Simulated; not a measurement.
# Ca: single points about a listed cell, part 2 of 2

Aim: see how energy, forces, stress and gap of Ca answer to random distortions, further strains and shifts, swapped elements, distortions that keep the symmetry, other functionals. Nothing is relaxed unless a step says so.

DFT PBE, scalar-relativistic, plane waves, PAW. Earlier steps stand in the parts before.

## 7. One element swapped, cell strained: Ca → Ba

The input, input.yaml:

```yaml
crystal:
  lattice:
    - [-2.4519517205, 2.4519517205, 2.4418445097]
    - [2.4519517205, -2.4519517205, 2.4418445097]
    - [2.4519517205, 2.4519517205, -2.4418445097]
  atoms:
    - { symbol: Ba, position: [0.5, 0.5, 0.0] }
basis:
  ecutwfc: 420
kpoints:
  mp_grid: { grid: [12, 12, 12] }
hamiltonian:
  xc: pbe
scf:
  occupations: { method: gaussian, width: 0.1 }
output:
  forces: true
  stress: true
  eigenvalues: true
```

Output (excerpt; [...] marks lines left out):

```text
Warning: RAYON_NUM_THREADS=1 ignored (pool sized by the plan → 1); use --threads N
[...]
Pseudopotentials: kind: paw
Pseudopotential: Ba, paw, valence charge 10, recommended cutoff 420 eV (normal), Ba.paw
Functional definition: PBE
[...]
Crystal: 1 atoms, lattice volume = 58.722 Å³
Basis set: ecut = 420 eV, 1157 PW (Γ), exchange–correlation on 60×60×60 points (8 copies of the dense FFT grid, shifted against one another)
Bands: 9, of which v1, the nominal top of the filled ones, is band 5 counted from 1 (4 counted from 0)
Symmetry: 16 space group operations
Space group: I4/mmm (ITA 139), of the structure as read, at distance tolerance 3.9e-5 Å
k-points: 163 of 1728
[...]
SCF iter   1: F=—  HF=-5949.533487 eV  |F-HF|=—  |Δ(HF+E_count)|=         —  Δρ=1.13e-3  dr2=1.08e-3  ethr=1.77e-3  ⟨swp⟩=7.6  Hψ=14553  notcnv=0
[...]
SCF iter   6: F=-5949.533661 eV  HF=-5949.533661 eV  |F-HF|=2.15e-10  |Δ(HF+E_count)|=   6.97e-9  Δρ=2.27e-6  dr2=4.45e-9  ethr=1.00e-9  ⟨swp⟩=5.5  Hψ=8204  notcnv=0
[...]
SCF converged after 6 iterations
Free energy (F): -5949.533661 eV
[...]
E sigma→0 (E₀):  -5949.530488 eV
Entropy (-TS):   -0.006345 eV (-6.345 meV/atom)
Fermi energy:    6.374827 eV
[...]
--- Forces (eV/Å), atoms counted from 1 ---
  atom   1  Ba    -0.00000000     0.00000000    -0.00000000
[...]
--- Stress (GPa, compression-positive) ---
        0.689641       0.000000       0.000000
        0.000000       0.689641       0.000000
        0.000000       0.000000       0.713222
  P = ⅓ Tr σ = 0.6975 GPa (6.975 kbar)
--- Band table (eV; the first three rows and the last of 163) ---
  k-point 0: bands = ["-22.3722", "-7.2789", "-7.2789", "-7.2787", "3.6100", "8.2793", "8.3059", "8.3059", "9.7722"]
[...]
```

Run time: 5.1 s. Hardware: 1 thread of an x86-64 CPU, shared host; peak memory 0.44 GiB.

## 8. A distortion of lower symmetry

What differs from the listed cell: strain xx, yy, zz, yz, xz, xy = -3.3, -3.3, -4.8, +0.0, +0.0, +0.5 %.

The input, input.yaml:

```yaml
crystal:
  lattice:
    - [-2.1228184484, 2.1228184484, 2.0912503278]
    - [2.1228184484, -2.1228184484, 2.0912503278]
    - [2.1431504376, 2.1431504376, -2.0912503278]
  atoms:
    - { symbol: Ca, position: [0.5, 0.5, 0.0] }
basis:
  ecutwfc: 420
kpoints:
  mp_grid: { grid: [12, 12, 12] }
hamiltonian:
  xc: pbe
scf:
  occupations: { method: gaussian, width: 0.1 }
output:
  forces: true
  stress: true
  eigenvalues: true
```

Output (excerpt; [...] marks lines left out):

```text
Warning: RAYON_NUM_THREADS=1 ignored (pool sized by the plan → 1); use --threads N
[...]
Pseudopotentials: kind: paw
Pseudopotential: Ca, paw, valence charge 10, recommended cutoff 420 eV (normal), Ca.paw
Functional definition: PBE
[...]
Crystal: 1 atoms, lattice volume = 38.057 Å³
Basis set: ecut = 420 eV, 735 PW (Γ), exchange–correlation on 50×50×50 points (8 copies of the dense FFT grid, shifted against one another)
Bands: 9, of which v1, the nominal top of the filled ones, is band 5 counted from 1 (4 counted from 0)
Symmetry: 8 space group operations
Space group: Fmmm (ITA 69), of the structure as read, at distance tolerance 3.4e-5 Å
k-points: 280 of 1728
[...]
SCF iter   1: F=—  HF=-1816.823468 eV  |F-HF|=—  |Δ(HF+E_count)|=         —  Δρ=1.08e-3  dr2=2.33e-4  ethr=1.77e-3  ⟨swp⟩=6.1  Hψ=21033  notcnv=0
[...]
SCF iter   6: F=-1816.823640 eV  HF=-1816.823640 eV  |F-HF|=6.25e-11  |Δ(HF+E_count)|=   3.35e-9  Δρ=1.49e-6  dr2=8.67e-10  ethr=1.20e-10  ⟨swp⟩=2.0  Hψ=8160  notcnv=0
[...]
SCF converged after 6 iterations
Free energy (F): -1816.823640 eV
[...]
E sigma→0 (E₀):  -1816.819502 eV
Entropy (-TS):   -0.008275 eV (-8.275 meV/atom)
Fermi energy:    5.768357 eV
[...]
--- Forces (eV/Å), atoms counted from 1 ---
  atom   1  Ca     0.00000000     0.00000000    -0.00000000
[...]
--- Stress (GPa, compression-positive) ---
        1.913725      -0.109100      -0.000000
       -0.109100       1.913725       0.000000
       -0.000000       0.000000       1.886157
  P = ⅓ Tr σ = 1.9045 GPa (19.045 kbar)
--- Band table (eV; the first three rows and the last of 280) ---
  k-point 0: bands = ["-36.0654", "-16.9677", "-16.9632", "-16.9622", "1.5013", "8.1306", "8.1995", "8.2637", "9.2973"]
[...]
```

Run time: 4.6 s. Hardware: 1 thread of an x86-64 CPU, shared host; peak memory 0.43 GiB.

## 9. Random moves and strain, cell strained

What differs from the listed cell: strain xx, yy, zz, yz, xz, xy = +0.0, +5.0, +1.2, -0.7, -2.1, +3.0 %.

The input, input.yaml:

```yaml
crystal:
  lattice:
    - [-2.1854109218, 2.2332541298, 2.2523500777]
    - [2.0937450896, -2.2647464162, 2.1919274633]
    - [2.317723216, 2.3970587104, -2.283972716]
  atoms:
    - { symbol: Ca, position: [0.5, 0.5, 0.0] }
basis:
  ecutwfc: 420
kpoints:
  mp_grid: { grid: [12, 12, 12] }
hamiltonian:
  xc: pbe
scf:
  occupations: { method: gaussian, width: 0.1 }
output:
  forces: true
  stress: true
  eigenvalues: true
```

Output (excerpt; [...] marks lines left out):

```text
Warning: RAYON_NUM_THREADS=1 ignored (pool sized by the plan → 1); use --threads N
[...]
Pseudopotentials: kind: paw
Pseudopotential: Ca, paw, valence charge 10, recommended cutoff 420 eV (normal), Ca.paw
Functional definition: PBE
[...]
Crystal: 1 atoms, lattice volume = 45.330 Å³
Basis set: ecut = 420 eV, 893 PW (Γ), exchange–correlation on 54×54×60 points (8 copies of the dense FFT grid, shifted against one another)
Bands: 9, of which v1, the nominal top of the filled ones, is band 5 counted from 1 (4 counted from 0)
Symmetry: 2 space group operations
Space group: P-1 (ITA 2), of the structure as read, at distance tolerance 3.6e-5 Å
k-points: 868 of 1728
[...]
SCF iter   1: F=—  HF=-1816.827554 eV  |F-HF|=—  |Δ(HF+E_count)|=         —  Δρ=1.24e-3  dr2=1.22e-3  ethr=1.77e-3  ⟨swp⟩=6.0  Hψ=64833  notcnv=0
[...]
SCF iter   6: F=-1816.827546 eV  HF=-1816.827546 eV  |F-HF|=5.13e-10  |Δ(HF+E_count)|=   7.25e-9  Δρ=1.55e-6  dr2=1.15e-9  ethr=5.18e-10  ⟨swp⟩=2.8  Hψ=25796  notcnv=0
[...]
SCF converged after 6 iterations
Free energy (F): -1816.827546 eV
[...]
E sigma→0 (E₀):  -1816.823720 eV
Entropy (-TS):   -0.007653 eV (-7.653 meV/atom)
Fermi energy:    4.508994 eV
[...]
--- Forces (eV/Å), atoms counted from 1 ---
  atom   1  Ca     0.00000000     0.00000000     0.00000000
[...]
--- Stress (GPa, compression-positive) ---
       -1.145675      -0.687165       0.447840
       -0.687165      -1.046227       0.058075
        0.447840       0.058075      -1.063081
  P = ⅓ Tr σ = -1.0850 GPa (-10.850 kbar)
--- Band table (eV; the first three rows and the last of 868) ---
  k-point 0: bands = ["-37.7469", "-18.6706", "-18.6679", "-18.6635", "0.5729", "6.4683", "6.6304", "6.9265", "7.5798"]
[...]
```

Wall time 18 s (1 thread of an x86-64 CPU, shared host); peak memory 0.68 GiB.

## 10. A distortion of lower symmetry

The change: strain xx, yy, zz, yz, xz, xy = +3.4, -7.4, -3.9, +0.0, +0.0, +0.0 %.

The input, input.yaml:

```yaml
crystal:
  lattice:
    - [-2.2795423609, 2.0423284694, 2.1110812446]
    - [2.2795423609, -2.0423284694, 2.1110812446]
    - [2.2795423609, 2.0423284694, -2.1110812446]
  atoms:
    - { symbol: Ca, position: [0.5, 0.5, 0.0] }
basis:
  ecutwfc: 420
kpoints:
  mp_grid: { grid: [12, 12, 12] }
hamiltonian:
  xc: pbe
scf:
  occupations: { method: gaussian, width: 0.1 }
output:
  forces: true
  stress: true
  eigenvalues: true
```

Output (excerpt; [...] marks lines left out):

```text
Warning: RAYON_NUM_THREADS=1 ignored (pool sized by the plan → 1); use --threads N
[...]
Pseudopotentials: kind: paw
Pseudopotential: Ca, paw, valence charge 10, recommended cutoff 420 eV (normal), Ca.paw
Functional definition: PBE
[...]
Crystal: 1 atoms, lattice volume = 39.313 Å³
Basis set: ecut = 420 eV, 767 PW (Γ), exchange–correlation on 50×50×50 points (8 copies of the dense FFT grid, shifted against one another)
Bands: 9, of which v1, the nominal top of the filled ones, is band 5 counted from 1 (4 counted from 0)
Symmetry: 8 space group operations
Space group: Immm (ITA 71), of the structure as read, at distance tolerance 3.4e-5 Å
k-points: 280 of 1728
[...]
SCF iter   1: F=—  HF=-1816.837679 eV  |F-HF|=—  |Δ(HF+E_count)|=         —  Δρ=1.59e-3  dr2=1.37e-3  ethr=1.77e-3  ⟨swp⟩=6.0  Hψ=20952  notcnv=0
[...]
SCF iter   6: F=-1816.837680 eV  HF=-1816.837680 eV  |F-HF|=2.96e-10  |Δ(HF+E_count)|=   1.80e-8  Δρ=1.77e-6  dr2=1.56e-9  ethr=2.31e-10  ⟨swp⟩=2.2  Hψ=8107  notcnv=0
[...]
SCF converged after 6 iterations
Free energy (F): -1816.837680 eV
[...]
E sigma→0 (E₀):  -1816.833652 eV
Entropy (-TS):   -0.008055 eV (-8.055 meV/atom)
Fermi energy:    5.506116 eV
[...]
--- Forces (eV/Å), atoms counted from 1 ---
  atom   1  Ca     0.00000000     0.00000000    -0.00000000
[...]
--- Stress (GPa, compression-positive) ---
        1.431436      -0.000000      -0.000000
       -0.000000       1.278616       0.000000
       -0.000000       0.000000       1.172883
  P = ⅓ Tr σ = 1.2943 GPa (12.943 kbar)
--- Band table (eV; the first three rows and the last of 280) ---
  k-point 0: bands = ["-36.4031", "-17.3174", "-17.3088", "-17.2965", "1.3114", "7.6957", "7.8763", "8.2058", "8.6981"]
[...]
```

Run time: 5.7 s. Hardware: 1 thread of an x86-64 CPU, shared host; peak memory 0.43 GiB.

## 11. Summary of results

The summary covers parts 1 to 2.

```
step                                          case  energy (meV/atom)  pressure (GPa)  largest force (eV/Å)  gap on the mesh (eV)
   2           functional and cell changed: r2SCAN                n/a             2.5                  0.00                  0.00
   3  another functional, on a distorted cell: LDA                n/a            -2.5                  0.00                  0.00
   4                a distortion of lower symmetry               +0.0             2.0                  0.00                  0.00
   5               a change within the space group             +11.6*            -2.0                  0.00                  0.00
   7   one element swapped, cell strained: Ca → Ba                n/a             0.7                  0.00                  0.00
   8                a distortion of lower symmetry              -13.1             1.9                  0.00                  0.00
   9        random moves and strain, cell strained              -17.3            -1.1                  0.00                  0.00
  10                a distortion of lower symmetry              -27.2             1.3                  0.00                  0.00
```

Energies are counted from step 4, with the smearing taken to zero; a star marks another k mesh, which can shift energies by itself, so starred rows don't rank against the others. Other atoms or functionals have another zero of energy (n/a). A gap of 0.00 means none on the mesh at this level.

In words: With one atom in the cell, moving it shifts the whole crystal, so no force arises from that. The distorted cells of the listed formula and level show no gap on the mesh.
